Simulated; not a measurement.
# C2H11GaNOSbSi: one molecule under many settings, part 2 of 2

Gaussian basis; the settings change from run to run.

## (8) revPBE/def2-mTZVPP

Set apart from the defaults: charge -1, multiplicity 2, D3(BJ) with three-body dispersion, high accuracy.

in.yaml reads:

```yaml
crystal:
  periodic: [false, false, false]
  atoms:
    - {symbol: C, position_ang: [-0.681239, -2.089290, -1.769184]}
    - {symbol: Sb, position_ang: [0.216854, -1.935517, 0.183802]}
    - {symbol: C, position_ang: [0.504165, 0.235667, 0.067604]}
    - {symbol: N, position_ang: [1.291483, 0.564019, -1.058364]}
    - {symbol: Ga, position_ang: [-1.255847, 1.224706, -0.147129]}
    - {symbol: O, position_ang: [1.161830, 0.643646, 1.322937]}
    - {symbol: Si, position_ang: [0.178256, 1.138265, 2.524254]}
    - {symbol: H, position_ang: [-1.739129, -1.834551, -1.696328]}
    - {symbol: H, position_ang: [-0.591070, -3.113642, -2.130670]}
    - {symbol: H, position_ang: [-0.175233, -1.407332, -2.451397]}
    - {symbol: H, position_ang: [1.809131, -2.240894, -0.391097]}
    - {symbol: H, position_ang: [1.428347, 1.561941, -1.175175]}
    - {symbol: H, position_ang: [2.187956, 0.090456, -1.084690]}
    - {symbol: H, position_ang: [-1.128843, 2.679762, -0.733833]}
    - {symbol: H, position_ang: [-2.635501, 0.485548, -0.026012]}
    - {symbol: H, position_ang: [-0.401317, 0.048942, 3.347434]}
    - {symbol: H, position_ang: [0.850862, 2.147030, 3.372274]}
    - {symbol: H, position_ang: [-1.020708, 1.801245, 1.845575]}
basis:
  gaussian: {orbitals: def2-mTZVPP}
total_charge: -1
magnetization: {spin_polarized: true, initial_magnetization: 1}
hamiltonian: {xc: {name: revPBE}, dispersion: d3bjatm}
accuracy: high
output: {forces: true}
```

Command:

```
$ dft run in.yaml --threads 5 --pin off --events-out ev --progress --plain --max-ram 66560MiB --backend cpu
```

Standard output, cut to the lines that bear on the results:

```text
Functional definition: revPBE
  name "revPBE"
  cite "Zhang & Yang, Phys. Rev. Lett. 80, 890 (1998) doi:10.1103/PhysRevLett.80.890"
  cite "Perdew, Burke & Ernzerhof, Phys. Rev. Lett. 77, 3865 (1996) doi:10.1103/PhysRevLett.77.3865"
[...]
5229 factors; integrals over basis functions are off by at most 4.0e-8 eV
[...]
mean field -72578.79841697 eV, -2667.2216461470 hartree, gradient 4.7e-8 eV, S^2 0.753134; 3 other end points of the search recorded, 0 dependent functions left out
[...]
reference -72578.79842398 eV, -2667.2216464048 hartree; 54, 53 occupied and 186, 187 virtual orbitals, 5229 factors
Total energy: -72580.09647329 eV, -2667.2693488371 hartree
Atom 0 at    -0.681239    -2.089290    -1.769184 Å, force    -0.086262    -0.144546    -0.458547 eV/Å
Atom 1 at     0.216854    -1.935517     0.183802 Å, force    -0.195214    -0.327033     0.912152 eV/Å
[...]
Atom 8 at    -0.591070    -3.113642    -2.130670 Å, force     0.035928    -0.400131    -0.167337 eV/Å
Atom 9 at    -0.175233    -1.407332    -2.451397 Å, force     0.066689     0.270588    -0.157900 eV/Å
Atom 10 at     1.809131    -2.240894    -0.391097 Å, force     0.372141    -0.126610    -0.170757 eV/Å
Atom 11 at     1.428347     1.561941    -1.175175 Å, force    -0.008990     0.400180     0.010399 eV/Å
Atom 12 at     2.187956     0.090456    -1.084690 Å, force     0.505998    -0.103324     0.115585 eV/Å
Atom 13 at    -1.128843     2.679762    -0.733833 Å, force     0.042531     0.199591    -0.237072 eV/Å
Atom 14 at    -2.635501     0.485548    -0.026012 Å, force    -0.230337    -0.111918     0.030201 eV/Å
Atom 15 at    -0.401317     0.048942     3.347434 Å, force     0.037389    -0.307713     0.216234 eV/Å
Atom 16 at     0.850862     2.147030     3.372274 Å, force     0.537545     0.051899     0.244940 eV/Å
Atom 17 at    -1.020708     1.801245     1.845575 Å, force    -0.139641     0.046415    -0.055712 eV/Å
Dipole moment:     0.439578    -0.610598    -0.245104 e Å
```

Run time: 40 s. Hardware: 5 threads of AMD EPYC 7R13, shared host; peak memory 2.1 GiB.

Largest force 1.720 eV/Å, ⟨S²⟩ 0.753.

## (9) revPBE/def2-TZVPP

Options: atoms shaken by 0.08 Å, relativity set to none.

in.yaml reads:

```yaml
crystal:
  periodic: [false, false, false]
  atoms:
    - {symbol: C, position_ang: [-0.716780, -2.018976, -1.806605]}
    - {symbol: Sb, position_ang: [0.219728, -1.979891, 0.171568]}
    - {symbol: C, position_ang: [0.421057, 0.218216, 0.234902]}
    - {symbol: N, position_ang: [1.319166, 0.470369, -1.066251]}
    - {symbol: Ga, position_ang: [-1.372399, 1.355399, -0.140379]}
    - {symbol: O, position_ang: [1.080007, 0.621459, 1.254615]}
    - {symbol: Si, position_ang: [0.184603, 1.251537, 2.522604]}
    - {symbol: H, position_ang: [-1.737509, -1.880581, -1.669728]}
    - {symbol: H, position_ang: [-0.482030, -3.269836, -2.143093]}
    - {symbol: H, position_ang: [-0.125564, -1.358580, -2.427746]}
    - {symbol: H, position_ang: [1.825548, -2.293359, -0.340743]}
    - {symbol: H, position_ang: [1.338124, 1.657942, -1.200200]}
    - {symbol: H, position_ang: [2.214287, 0.202091, -1.167060]}
    - {symbol: H, position_ang: [-1.270649, 2.749639, -0.823267]}
    - {symbol: H, position_ang: [-2.681120, 0.431738, 0.045685]}
    - {symbol: H, position_ang: [-0.472497, -0.129510, 3.389835]}
    - {symbol: H, position_ang: [0.755067, 2.103434, 3.370657]}
    - {symbol: H, position_ang: [-1.047621, 1.775072, 1.776471]}
basis:
  gaussian: {orbitals: def2-TZVPP}
hamiltonian: {xc: {name: revPBE}, pseudopotentials: {relativity: none}}
output: {forces: true}
```

Command:

```
$ dft run in.yaml --threads 5 --pin off --events-out ev --progress --plain --max-ram 66560MiB --backend cuda --devices 0, --max-vram 37GiB
```

Standard output, cut to the lines that bear on the results:

```text
Functional definition: revPBE
  name "revPBE"
  cite "Zhang & Yang, Phys. Rev. Lett. 80, 890 (1998) doi:10.1103/PhysRevLett.80.890"
  cite "Perdew, Burke & Ernzerhof, Phys. Rev. Lett. 77, 3865 (1996) doi:10.1103/PhysRevLett.77.3865"
[...]
2354 factors; their error is unknown
[...]
mean field -72576.63130318 eV, -2667.1420061842 hartree, gradient 2.9e-5 eV, S^2 0.000000; 0 other end points of the search recorded, 0 dependent functions left out
[...]
reference -72576.63138047 eV, -2667.1420090246 hartree; 53, 53 occupied and 365, 365 virtual orbitals, 2354 factors
Total energy: -72576.63138047 eV, -2667.1420090246 hartree
Atom 0 at    -0.716780    -2.018976    -1.806605 Å, force     3.165150    -4.474670    -0.330478 eV/Å
Atom 1 at     0.219728    -1.979891     0.171568 Å, force    -0.837317    -0.692268     0.531989 eV/Å
[...]
Atom 8 at    -0.482030    -3.269836    -2.143093 Å, force    -0.863527     3.591360     0.661984 eV/Å
Atom 9 at    -0.125564    -1.358580    -2.427746 Å, force    -0.267207     0.256880    -0.437016 eV/Å
Atom 10 at     1.825548    -2.293359    -0.340743 Å, force     0.287497     0.100205    -0.237248 eV/Å
Atom 11 at     1.338124     1.657942    -1.200200 Å, force     0.156848    -3.920728     0.329938 eV/Å
Atom 12 at     2.214287     0.202091    -1.167060 Å, force     4.238651    -1.727586     0.447960 eV/Å
Atom 13 at    -1.270649     2.749639    -0.823267 Å, force     0.015227     0.308090    -0.074529 eV/Å
Atom 14 at    -2.681120     0.431738     0.045685 Å, force     0.075643     0.422512    -0.086360 eV/Å
Atom 15 at    -0.472497    -0.129510     3.389835 Å, force     0.887115     2.131736    -1.072457 eV/Å
Atom 16 at     0.755067     2.103434     3.370657 Å, force     1.936127     2.572979     2.234525 eV/Å
Atom 17 at    -1.047621     1.775072     1.776471 Å, force     0.045528     0.377064     0.298211 eV/Å
Dipole moment:     0.152832     0.520987     0.391138 e Å
```

Run time: 7.5 s. Hardware: 1 × H100 (card shared with other runs) with 5 threads of AMD EPYC 7R13, shared host.

Largest force 8.748 eV/Å, dipole 3.21 D.

## (10) The runs in one table

| level | charge | multiplicity | geometry | functions | energy (eV) | time |
| --- | --- | --- | --- | --- | --- | --- |
| HF/def2-mTZVPP | -1 | 2 | scaled | 240 | -72455.804 | 89 s |
| MP2/def2-SVPD | 0 | 1 | shaken | 265 | -72477.483 | 41 s |
| PBE0-DH/def2-TZVP | 0 | 1 | relaxed, point charge | 325 | -72564.063 | 17 s |
| r2SCAN0/def2-SVPD | 0 | 1 | shaken | 265 | -72555.552 | 43 s |
| B97/ANO-RCC-VTZP | 0 | 1 | scaled | 419 | -242926.504 | 95 s |
| B2PLYP/def2-TZVPD | 0 | 1 | scaled | 403 | -72561.331 | 10 s |
| revPBE/def2-mTZVPP | -1 | 2 | relaxed | 240 | -72580.096 | 40 s |
| revPBE/def2-TZVPP | 0 | 1 | shaken | 418 | -72576.631 | 7.5 s |

## (11) What came out

This closing draws on all 2 parts.

```
quantity                     value
    runs                         8
quickest  revPBE/def2-TZVPP, 7.5 s
 slowest    B97/ANO-RCC-VTZP, 95 s
```

The runs differ in state or geometry as well as level, so their energies can't be set against each other. Run time spans a factor of 13, from revPBE/def2-TZVPP to B97/ANO-RCC-VTZP. The jobs differ in tasks and options as well as level.
